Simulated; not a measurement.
**Te2Mo: slide and opening across a plane**

How does the energy of Te₂Mo (P-6m2, No. 187; 6 atoms in the cell) change over two coordinates at once? A grid of runs gives the map.

Program: an electronic-structure code. Level of theory: DFT PBE+D3(BJ), scalar-relativistic, plane waves, PAW. These are calculated values, not measurements.

1 further run of the same task is left out (set aside as unsound or not needed).

## 1. The structure to begin with

The structure is hexagonal, space group P-6m2 (No. 187). Conventional cell: a = 3.560 Å, b = 3.560 Å, c = 17.524 Å, α = 90.00°, β = 90.00°, γ = 120.00°. Around Te (site symmetry 3m) lie 3 Mo at 2.73 Å. Around Mo (site symmetry -6m2) lie 6 Te at 2.73 Å.

As a file:

```cif
data_structure
_symmetry_space_group_name_H-M 'P-6m2'
_symmetry_Int_Tables_number 187
_cell_length_a 3.5602
_cell_length_b 3.5602
_cell_length_c 17.5241
_cell_angle_alpha 90.000
_cell_angle_beta 90.000
_cell_angle_gamma 120.000
_cell_volume 192.36
loop_
_atom_site_label
_atom_site_type_symbol
_atom_site_symmetry_multiplicity
_atom_site_Wyckoff_symbol
_atom_site_fract_x
_atom_site_fract_y
_atom_site_fract_z
_atom_site_occupancy
Te1 Te 2 h 0.33333 0.66667 0.89786 1
Mo1 Mo 1 a 0.00000 0.00000 0.00000 1
```

The structure comes from the Materials Project (structure only).

## 2. Quick check of gap, pressure and forces

Contents of input.yaml:

```yaml
crystal:
  lattice:
    - [3.560232814, 0.0, 0.0]
    - [-1.780116407, 3.0832520603, 0.0]
    - [0.0, 0.0, 17.52405782]
  atoms:
    - { symbol: Te, position: [0.33333333, 0.66666667, 0.89785545] }
    - { symbol: Te, position: [0.33333333, 0.66666667, 0.10214455] }
    - { symbol: Mo, position: [0.0, 0.0, 0.0] }
basis:
  ecutwfc: 420
kpoints:
  mp_grid: { grid: [6, 6, 1] }
hamiltonian:
  xc: pbe
  dispersion: d3bj
scf:
  occupations: { method: gaussian, width: 0.1 }
output:
  forces: true
  stress: true
  eigenvalues: true
```

Launch:

```
$ dft run input.yaml --threads 2 --pin off --max-ram 4096MiB --backend cpu --events-out ev --progress --plain --runs-dir out
```

What it wrote, cut to the lines that bear on the results:

```text
[...]
SCF converged after 7 iterations
Free energy (F): -18917.898985 eV
[...]
E sigma→0 (E₀):  -18917.898985 eV
Fermi energy:    2.319125 eV
[...]
--- Forces (eV/Å), atoms counted from 1 ---
  atom   1  Te    -0.00000000    -0.00000000    -0.08821584
  atom   2  Te    -0.00000000    -0.00000000     0.08821584
  atom   3  Mo     0.00000000     0.00000000     0.00000000
[...]
--- Stress (GPa, compression-positive) ---
       -0.842402       0.000000       0.000000
       -0.000000      -0.842402       0.000000
        0.000000       0.000000       0.247419
  P = ⅓ Tr σ = -0.4791 GPa (-4.791 kbar)
--- Band table (eV; the first three rows and the last of 7) ---
  k-point 0: bands = ["-58.8747", "-34.6977", "-34.6977", "-34.6862", "-34.6862", "-34.6278", "-34.6278", "-34.6164", "-34.6164", "-34.6027", "-34.5930", "-33.0183", "-32.8971", "-32.8971", "-10.7443", "-9.7697", "-3.1202", "0.1026", "0.1026", "0.1665", "0.8896", "0.8896", "1.4034", [...]
[...]
```

Wall time 2.4 s (2 threads of Intel Xeon Platinum 8259CL at 2.50GHz (Skylake/Cascade Lake), shared host); peak memory 0.43 GiB.

From the probe: pressure -0.5 GPa, largest force 0.09 eV/Å, gap on this mesh 1.05 eV. The gap decides the next run's mesh: 9×9×2 points and a smearing of 0.02 eV.

(Continued in part 2 of 4.)
